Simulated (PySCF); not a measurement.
# From one method to the next for Cl2OTi, part 2 of 3

Earlier steps stand in the parts before.

### Step 3. M06l

Run 1 changes functional: pw91 → m06l.

input.py reads:

```python
from pyscf import gto, dft, tdscf

mol = gto.M(
    atom='Ti -0.2466 0 -0.1735; O -1.5515 0 -1.0914; Cl -0.6386 0 2.0207; Cl 1.6859 0 -1.284',
    basis='minao',
    charge=0,
    spin=0,
    symmetry=True,
    verbose=4,
)
mf = dft.RKS(mol, xc='m06l')
mf.level_shift = 0.3
mf.kernel()
td = tdscf.TDA(mf)
td.nstates = 4
td.kernel()
td.analyze()
mf.dip_moment()
print('orbital energies (hartree):', mf.mo_energy[..., max(0, mol.nelec[1]-3):mol.nelec[0]+3].round(4))
```

On the command line:

```bash
$ OMP_NUM_THREADS=1 python input.py
```

The log of the run:

```text
PySCF version 2.14.0

[INPUT] verbose = 4
[INPUT] num. atoms = 4
[INPUT] num. electrons = 64
[INPUT] charge = 0
[INPUT] spin (= nelec alpha-beta = 2S) = 0
[INPUT] symmetry True subgroup None
[INPUT] Mole.unit = angstrom
[INPUT] Symbol           X                Y                Z      unit          X                Y                Z       unit  Magmom
[INPUT]  1 Ti    -0.246600000000   0.000000000000  -0.173500000000 AA   -0.466006462318   0.000000000000  -0.327867482612 Bohr   0.0
[INPUT]  2 O     -1.551500000000   0.000000000000  -1.091400000000 AA   -2.931910082263   0.000000000000  -2.062447092350 Bohr   0.0
[INPUT]  3 Cl    -0.638600000000   0.000000000000   2.020700000000 AA   -1.206779103147   0.000000000000   3.818569579909 Bohr   0.0
[INPUT]  4 Cl     1.685900000000   0.000000000000  -1.284000000000 AA    3.185889273404   0.000000000000  -2.426408343942 Bohr   0.0

nuclear repulsion = 318.197654418653
point group symmetry = Cs
symmetry origin: [-0.00097734  0.         -0.00071751]
symmetry axis x: [0.81793643 0.         0.57530861]
symmetry axis y: [-0.57530861  0.          0.81793643]
symmetry axis z: [0. 1. 0.]
num. orbitals of irrep A' = 29
num. orbitals of irrep A" = 9
number of shells = 9
number of NR pGTOs = 217
number of NR cGTOs = 38
basis = minao
ecp = {}

******** <class 'pyscf.dft.rks_symm.SymAdaptedRKS'> ********
method = SymAdaptedRKS
initial guess = minao
damping factor = 0
level_shift factor = 0.3
DIIS = <class 'pyscf.scf.diis.CDIIS'>
diis_start_cycle = 1
diis_space = 8
diis_damp = 0
SCF conv_tol = 1e-09
SCF conv_tol_grad = None
SCF max_cycles = 50
direct_scf = True
direct_scf_tol = 1e-13
XC library pyscf.dft.libxc version 7.0.0
    S. Lehtola, C. Steigemann, M. J.T. Oliveira, and M. A.L. Marques.,  SoftwareX 7, 1–5 (2018)
XC functionals = m06l
    Y. Zhao and D. G. Truhlar.,  J. Chem. Phys. 125, 194101 (2006)
    Y. Zhao and D. G. Truhlar.,  J. Chem. Phys. 125, 194101 (2006)
    Y. Zhao and D. G. Truhlar.,  Theor. Chem. Acc. 120, 215 (2008)
radial grids:
    Treutler-Ahlrichs [JCP 102, 346 (1995); DOI:10.1063/1.469408] (M4) radial grids

becke partition: Becke, JCP 88, 2547 (1988); DOI:10.1063/1.454033
pruning grids: <function nwchem_prune>
grids dens level: 3
symmetrized grids: True
atomic radii adjust function: <function treutler_atomic_radii_adjust>
small_rho_cutoff = 0
Freeze 0 electrons in irreps []
    64 free electrons in irreps A' A"
Set gradient conv threshold to 3.16228e-05
Initial guess from minao.
tot grids = 72752
init E= -1845.34175852726
HOMO (A') = -0.318581878537154  LUMO (A') = -0.0279830346017415  gap/eV = 7.90760
cycle= 1 E= -1844.57423157372  delta_E= 0.768  |g|= 1.06  |ddm|= 2.88
HOMO (A') = -0.258632933769164  LUMO (A") = -0.232313203049465  gap/eV = 0.71620
cycle= 2 E= -1837.09129865698  delta_E= 7.48  |g|= 4.86  |ddm|=  5.1
HOMO (A') = -0.275452398244358  LUMO (A') = 0.0188822107406105  gap/eV = 8.00925
cycle= 3 E= -1839.72108934845  delta_E= -2.63  |g|= 4.57  |ddm|= 0.989
HOMO (A') = -0.284507308127204  LUMO (A") = 0.0236064699170229  gap/eV = 8.38420
cycle= 4 E= -1839.72487144483  delta_E= -0.00378  |g|= 4.55  |ddm|= 0.16
HOMO (A') = -0.282599493049974  LUMO (A") = 0.0352037719098627  gap/eV = 8.64787
cycle= 5 E= -1840.35210080394  delta_E= -0.627  |g|=  4.4  |ddm|= 0.244
HOMO (A') = -0.284660570193471  LUMO (A') = 0.0261680075823597  gap/eV = 8.45808
cycle= 6 E= -1840.62435257498  delta_E= -0.272  |g|= 4.34  |ddm|= 0.203
HOMO (A') = -0.283919090482472  LUMO (A") = 0.0267253747820912  gap/eV = 8.45307
cycle= 7 E= -1840.48478275231  delta_E= 0.14  |g|= 4.38  |ddm|= 0.101
HOMO (A') = -0.285274595298746  LUMO (A") = 0.0369539140001151  gap/eV = 8.76828
cycle= 8 E= -1841.04938161175  delta_E= -0.565  |g|= 4.19  |ddm|= 0.231
HOMO (A') = -0.280715622094862  LUMO (A') = 0.0395176785177921  gap/eV = 8.71399
cycle= 9 E= -1843.26552838008  delta_E= -2.22  |g|=    3  |ddm|= 1.02
HOMO (A') = -0.259791184422234  LUMO (A') = 0.103090592135729  gap/eV = 9.87452
cycle= 10 E= -1845.08742889779  delta_E= -1.82  |g|= 0.502  |ddm|= 1.71
HOMO (A') = -0.272808181753563  LUMO (A') = 0.132860054610215  gap/eV = 11.03879
cycle= 11 E= -1845.1658251595  delta_E= -0.0784  |g|= 0.245  |ddm|= 0.578
HOMO (A') = -0.276970043039698  LUMO (A") = 0.113601848298961  gap/eV = 10.62800
cycle= 12 E= -1845.18877279463  delta_E= -0.0229  |g|= 0.166  |ddm|= 0.436
HOMO (A') = -0.292008228638185  LUMO (A") = 0.122975047523864  gap/eV = 11.29227
cycle= 13 E= -1845.19663839026  delta_E= -0.00787  |g|= 0.097  |ddm|= 0.155
HOMO (A') = -0.291573932686344  LUMO (A") = 0.122796040460089  gap/eV = 11.27558
cycle= 14 E= -1845.20018780534  delta_E= -0.00355  |g|= 0.0264  |ddm|= 0.109
HOMO (A') = -0.290110497134358  LUMO (A") = 0.11907585486401  gap/eV = 11.13453
cycle= 15 E= -1845.20087364903  delta_E= -0.000686  |g|= 0.0137  |ddm|= 0.0637
HOMO (A') = -0.290042405743438  LUMO (A") = 0.118581738524874  gap/eV = 11.11923
cycle= 16 E= -1845.20114532073  delta_E= -0.000272  |g|= 0.0111  |ddm|= 0.0401
HOMO (A') = -0.290022441697734  LUMO (A") = 0.118862145560347  gap/eV = 11.12632
cycle= 17 E= -1845.20128650989  delta_E= -0.000141  |g|= 0.00837  |ddm|= 0.0278
HOMO (A') = -0.289996199998454  LUMO (A") = 0.119029618919263  gap/eV = 11.13016
cycle= 18 E= -1845.20135941161  delta_E= -7.29e-05  |g|= 0.00629  |ddm|= 0.0195
HOMO (A') = -0.28996349378465  LUMO (A") = 0.118971967118788  gap/eV = 11.12770
cycle= 19 E= -1845.20139459722  delta_E= -3.52e-05  |g|= 0.00496  |ddm|= 0.0135
HOMO (A') = -0.289954553558184  LUMO (A") = 0.118992206274729  gap/eV = 11.12801
cycle= 20 E= -1845.2014131394  delta_E= -1.85e-05  |g|= 0.0037  |ddm|= 0.00956
HOMO (A') = -0.289951257312131  LUMO (A") = 0.11901266634707  gap/eV = 11.12848
cycle= 21 E= -1845.20142281967  delta_E= -9.68e-06  |g|= 0.00268  |ddm|= 0.00682
HOMO (A') = -0.289949316106818  LUMO (A") = 0.118993178831028  gap/eV = 11.12789
cycle= 22 E= -1845.2014276497  delta_E= -4.83e-06  |g|= 0.00202  |ddm|= 0.00484
HOMO (A') = -0.289948876530965  LUMO (A") = 0.118997493267911  gap/eV = 11.12800
cycle= 23 E= -1845.20143018853  delta_E= -2.54e-06  |g|= 0.00148  |ddm|= 0.00346
HOMO (A') = -0.289948825341582  LUMO (A") = 0.11899929864624  gap/eV = 11.12805
cycle= 24 E= -1845.20143150171  delta_E= -1.31e-06  |g|= 0.00107  |ddm|= 0.00247
HOMO (A') = -0.289948723102335  LUMO (A") = 0.119000149320256  gap/eV = 11.12807
cycle= 25 E= -1845.20143217849  delta_E= -6.77e-07  |g|= 0.000769  |ddm|= 0.00177
HOMO (A') = -0.289948696169473  LUMO (A") = 0.118999536459648  gap/eV = 11.12805
cycle= 26 E= -1845.20143252443  delta_E= -3.46e-07  |g|= 0.000553  |ddm|= 0.00127
HOMO (A') = -0.289948720536157  LUMO (A") = 0.118999745485126  gap/eV = 11.12805
cycle= 27 E= -1845.20143270197  delta_E= -1.78e-07  |g|= 0.000396  |ddm|= 0.000906
HOMO (A') = -0.28994860580853  LUMO (A") = 0.118999891721008  gap/eV = 11.12806
cycle= 28 E= -1845.20143279316  delta_E= -9.12e-08  |g|= 0.000283  |ddm|= 0.000649
HOMO (A') = -0.289948638489857  LUMO (A") = 0.118999972112307  gap/eV = 11.12806
cycle= 29 E= -1845.20143283974  delta_E= -4.66e-08  |g|= 0.000202  |ddm|= 0.000465
HOMO (A') = -0.289948605514503  LUMO (A") = 0.119000050410473  gap/eV = 11.12806
cycle= 30 E= -1845.20143286364  delta_E= -2.39e-08  |g|= 0.000143  |ddm|= 0.000333
HOMO (A') = -0.289948633162009  LUMO (A") = 0.118999871485702  gap/eV = 11.12806
cycle= 31 E= -1845.20143287579  delta_E= -1.22e-08  |g|= 0.000103  |ddm|= 0.000238
HOMO (A') = -0.28994860991883  LUMO (A") = 0.119000170630156  gap/eV = 11.12806
cycle= 32 E= -1845.20143288205  delta_E= -6.26e-09  |g|= 7.32e-05  |ddm|= 0.000171
HOMO (A') = -0.289948605955343  LUMO (A") = 0.119000185036112  gap/eV = 11.12806
cycle= 33 E= -1845.20143288526  delta_E= -3.21e-09  |g|= 5.2e-05  |ddm|= 0.000123
HOMO (A') = -0.289948618876132  LUMO (A") = 0.119000147922305  gap/eV = 11.12806
cycle= 34 E= -1845.20143288689  delta_E= -1.63e-09  |g|= 3.72e-05  |ddm|= 8.78e-05
HOMO (A') = -0.289948604331866  LUMO (A") = 0.119000187858496  gap/eV = 11.12806
cycle= 35 E= -1845.20143288773  delta_E= -8.39e-10  |g|= 2.63e-05  |ddm|= 6.29e-05
HOMO (A') = -0.289950283207157  LUMO (A") = -0.180992802875578  gap/eV = 2.96488
Extra cycle  E= -1845.20143288221  delta_E= 5.52e-09  |g|= 0.000152  |ddm|= 0.000238
converged SCF energy = -1845.20143288221

******** <class 'pyscf.tdscf.rks.TDA'> for <class 'pyscf.dft.rks_symm.SymAdaptedRKS'> ********
nstates = 4 singlet
deg_eia_thresh = 1.000e-03
wfnsym = None
conv_tol = 1e-05
eigh lindep = 1e-12
eigh level_shift = 0
eigh max_cycle = 100

Excitation energies (eV)
[3.01997409 3.04773999 3.27083262 3.27746725]

** Singlet excitation energies and oscillator strengths **
Excited State   1:   A'      3.01997 eV    410.55 nm  f=0.0009
      32 -> 34       -0.70227
Excited State   2:   A"      3.04774 eV    406.81 nm  f=0.0000
      32 -> 33       -0.70629
Excited State   3:   A"      3.27083 eV    379.06 nm  f=0.0000
      31 -> 33       -0.70648
Excited State   4:   A'      3.27747 eV    378.29 nm  f=0.0010
      31 -> 34        0.70049

** Transition electric dipole moments (AU) **
state          X           Y           Z        Dip. S.      Osc.
  1         0.0618      0.0000     -0.0878      0.0115      0.0009
  2        -0.0000     -0.0019     -0.0000      0.0000      0.0000
  3        -0.0000     -0.0000     -0.0000      0.0000      0.0000
  4        -0.0922     -0.0000     -0.0648      0.0127      0.0010

** Transition velocity dipole moments (imaginary part, AU) **
state          X           Y           Z        Dip. S.      Osc.
  1        -0.0041      0.0000      0.0059      0.0001      0.0003
  2         0.0000     -0.0028     -0.0000      0.0000      0.0000
  3        -0.0000     -0.0000     -0.0000      0.0000      0.0000
  4        -0.0037     -0.0000     -0.0026      0.0000      0.0001

** Transition magnetic dipole moments (imaginary part, AU) **
state          X           Y           Z
  1         0.0000     -0.5076      0.0000
  2         0.3321      0.0000     -0.4724
  3        -0.1099      0.0000     -0.0769
  4        -0.0000     -0.0003      0.0000
Dipole moment(X, Y, Z, Debye): -0.18814, -0.00000, -0.13237
orbital energies (hartree): [-0.309  -0.2983 -0.29   -0.181  -0.1799 -0.1207]
```

Run time: 44 s. Hardware: 1 thread of Arm Neoverse N1, shared host; peak memory 0.36 GiB.

Outcome: E(SCF) = -1845.201433 Eh, μ = 0.23 D, excitations 3.02, 3.05, 3.27, 3.28 eV.

### Step 4. MP2 (RHF)

Run 2 changes step after the SCF: tda → mp2; SCF type: RKS → RHF; functional: pw91 → none (Hartree–Fock); frozen orbitals: none → 16.

input.py reads:

```python
from pyscf import gto, scf, mp

mol = gto.M(
    atom='Ti -0.2466 0 -0.1735; O -1.5515 0 -1.0914; Cl -0.6386 0 2.0207; Cl 1.6859 0 -1.284',
    basis='minao',
    charge=0,
    spin=0,
    symmetry=True,
    verbose=4,
)
mf = scf.RHF(mol)
mf.level_shift = 0.3
mf.kernel()
mp.MP2(mf, frozen=16).kernel()
mf.dip_moment()
print('orbital energies (hartree):', mf.mo_energy[..., max(0, mol.nelec[1]-3):mol.nelec[0]+3].round(4))
```

On the command line:

```bash
$ OMP_NUM_THREADS=1 python input.py
```

The log of the run:

```text
PySCF version 2.14.0

[INPUT] verbose = 4
[INPUT] num. atoms = 4
[INPUT] num. electrons = 64
[INPUT] charge = 0
[INPUT] spin (= nelec alpha-beta = 2S) = 0
[INPUT] symmetry True subgroup None
[INPUT] Mole.unit = angstrom
[INPUT] Symbol           X                Y                Z      unit          X                Y                Z       unit  Magmom
[INPUT]  1 Ti    -0.246600000000   0.000000000000  -0.173500000000 AA   -0.466006462318   0.000000000000  -0.327867482612 Bohr   0.0
[INPUT]  2 O     -1.551500000000   0.000000000000  -1.091400000000 AA   -2.931910082263   0.000000000000  -2.062447092350 Bohr   0.0
[INPUT]  3 Cl    -0.638600000000   0.000000000000   2.020700000000 AA   -1.206779103147   0.000000000000   3.818569579909 Bohr   0.0
[INPUT]  4 Cl     1.685900000000   0.000000000000  -1.284000000000 AA    3.185889273404   0.000000000000  -2.426408343942 Bohr   0.0

nuclear repulsion = 318.197654418653
point group symmetry = Cs
symmetry origin: [-0.00097734  0.         -0.00071751]
symmetry axis x: [0.81793643 0.         0.57530861]
symmetry axis y: [-0.57530861  0.          0.81793643]
symmetry axis z: [0. 1. 0.]
num. orbitals of irrep A' = 29
num. orbitals of irrep A" = 9
number of shells = 9
number of NR pGTOs = 217
number of NR cGTOs = 38
basis = minao
ecp = {}

******** <class 'pyscf.scf.hf_symm.SymAdaptedRHF'> ********
method = SymAdaptedRHF
initial guess = minao
damping factor = 0
level_shift factor = 0.3
DIIS = <class 'pyscf.scf.diis.CDIIS'>
diis_start_cycle = 1
diis_space = 8
diis_damp = 0
SCF conv_tol = 1e-09
SCF conv_tol_grad = None
SCF max_cycles = 50
direct_scf = True
direct_scf_tol = 1e-13
Freeze 0 electrons in irreps []
    64 free electrons in irreps A' A"
Set gradient conv threshold to 3.16228e-05
Initial guess from minao.
init E= -1842.16002216574
HOMO (A') = -0.375535287060949  LUMO (A') = 0.072603029945934  gap/eV = 12.19446
cycle= 1 E= -1841.69560547249  delta_E= 0.464  |g|= 0.945  |ddm|= 2.83
HOMO (A') = -0.333596429001861  LUMO (A') = -0.0910438848717361  gap/eV = 6.60019
cycle= 2 E= -1841.61821545597  delta_E= 0.0774  |g|= 1.69  |ddm|= 2.74
HOMO (A') = -0.435937850316084  LUMO (A') = 0.149827064772344  gap/eV = 15.93948
cycle= 3 E= -1842.08379720008  delta_E= -0.466  |g|= 0.902  |ddm|= 0.631
HOMO (A') = -0.442310324321633  LUMO (A') = 0.25203698247761  gap/eV = 18.89415
cycle= 4 E= -1842.25662342711  delta_E= -0.173  |g|= 0.333  |ddm|= 0.478
HOMO (A') = -0.437067665670614  LUMO (A') = 0.258124756636024  gap/eV = 18.91715
cycle= 5 E= -1842.2851807797  delta_E= -0.0286  |g|= 0.0967  |ddm|= 0.233
HOMO (A') = -0.438230119317722  LUMO (A') = 0.262537442252774  gap/eV = 19.06886
cycle= 6 E= -1842.28818600166  delta_E= -0.00301  |g|= 0.0258  |ddm|= 0.0894
HOMO (A') = -0.43905488557122  LUMO (A') = 0.26103795645235  gap/eV = 19.05050
cycle= 7 E= -1842.28857853745  delta_E= -0.000393  |g|= 0.013  |ddm|= 0.0468
HOMO (A') = -0.439012329761938  LUMO (A') = 0.261058121943383  gap/eV = 19.04989
cycle= 8 E= -1842.28871453777  delta_E= -0.000136  |g|= 0.00568  |ddm|= 0.0327
HOMO (A') = -0.438980975698882  LUMO (A') = 0.261258552384524  gap/eV = 19.05449
cycle= 9 E= -1842.28875371604  delta_E= -3.92e-05  |g|= 0.00199  |ddm|= 0.0228
HOMO (A') = -0.438994293793685  LUMO (A') = 0.261274746511739  gap/eV = 19.05529
cycle= 10 E= -1842.28875900442  delta_E= -5.29e-06  |g|= 0.000766  |ddm|= 0.00841
HOMO (A') = -0.438989017450514  LUMO (A') = 0.261248564208962  gap/eV = 19.05444
cycle= 11 E= -1842.28875993172  delta_E= -9.27e-07  |g|= 0.000378  |ddm|= 0.00336
HOMO (A') = -0.438992293461357  LUMO (A') = 0.261279924764398  gap/eV = 19.05538
cycle= 12 E= -1842.28876023296  delta_E= -3.01e-07  |g|= 0.000216  |ddm|= 0.00173
HOMO (A') = -0.438978607451941  LUMO (A') = 0.261251022717511  gap/eV = 19.05422
cycle= 13 E= -1842.28876037773  delta_E= -1.45e-07  |g|= 0.000116  |ddm|= 0.00144
HOMO (A') = -0.438985321070391  LUMO (A') = 0.261276926044045  gap/eV = 19.05511
cycle= 14 E= -1842.28876042567  delta_E= -4.79e-08  |g|= 6.6e-05  |ddm|= 0.000891
HOMO (A') = -0.438984219439119  LUMO (A') = 0.261275977306241  gap/eV = 19.05505
cycle= 15 E= -1842.28876044253  delta_E= -1.69e-08  |g|= 3.3e-05  |ddm|= 0.000603
HOMO (A') = -0.438984184093043  LUMO (A') = 0.261279961607138  gap/eV = 19.05516
cycle= 16 E= -1842.2887604462  delta_E= -3.67e-09  |g|= 1.65e-05  |ddm|= 0.000305
HOMO (A') = -0.438984174875899  LUMO (A') = 0.261280823772079  gap/eV = 19.05518
cycle= 17 E= -1842.28876044677  delta_E= -5.72e-10  |g|= 8.15e-06  |ddm|= 0.000122
HOMO (A') = -0.438984015989413  LUMO (A') = -0.0387201396417892  gap/eV = 10.89173
Extra cycle  E= -1842.28876044686  delta_E= -8.78e-11  |g|= 4.67e-06  |ddm|= 2.45e-05
converged SCF energy = -1842.28876044686

******** <class 'pyscf.mp.mp2.RMP2'> ********
nocc = 16, nmo = 22
frozen orbitals 16
E(RMP2) = -1842.59040149738  E_corr = -0.301641050517725
E(SCS-RMP2) = -1842.56528190392  E_corr = -0.276521457056034
E_corr(same-spin) = -0.0985936194983497
E_corr(oppo-spin) = -0.203047431019376
Dipole moment(X, Y, Z, Debye): -0.69461, -0.00000, -0.48915
orbital energies (hartree): [-0.4517 -0.4446 -0.439  -0.0387 -0.0068  0.0425]
```

Run time: 4.4 s. Hardware: 1 thread of Arm Neoverse N1, shared host.

Outcome: E(SCF) = -1842.288760 Eh, E(MP2) − E(SCF) = -0.30164 Eh, μ = 0.85 D (of the SCF density).

[end of part 2 of 3]
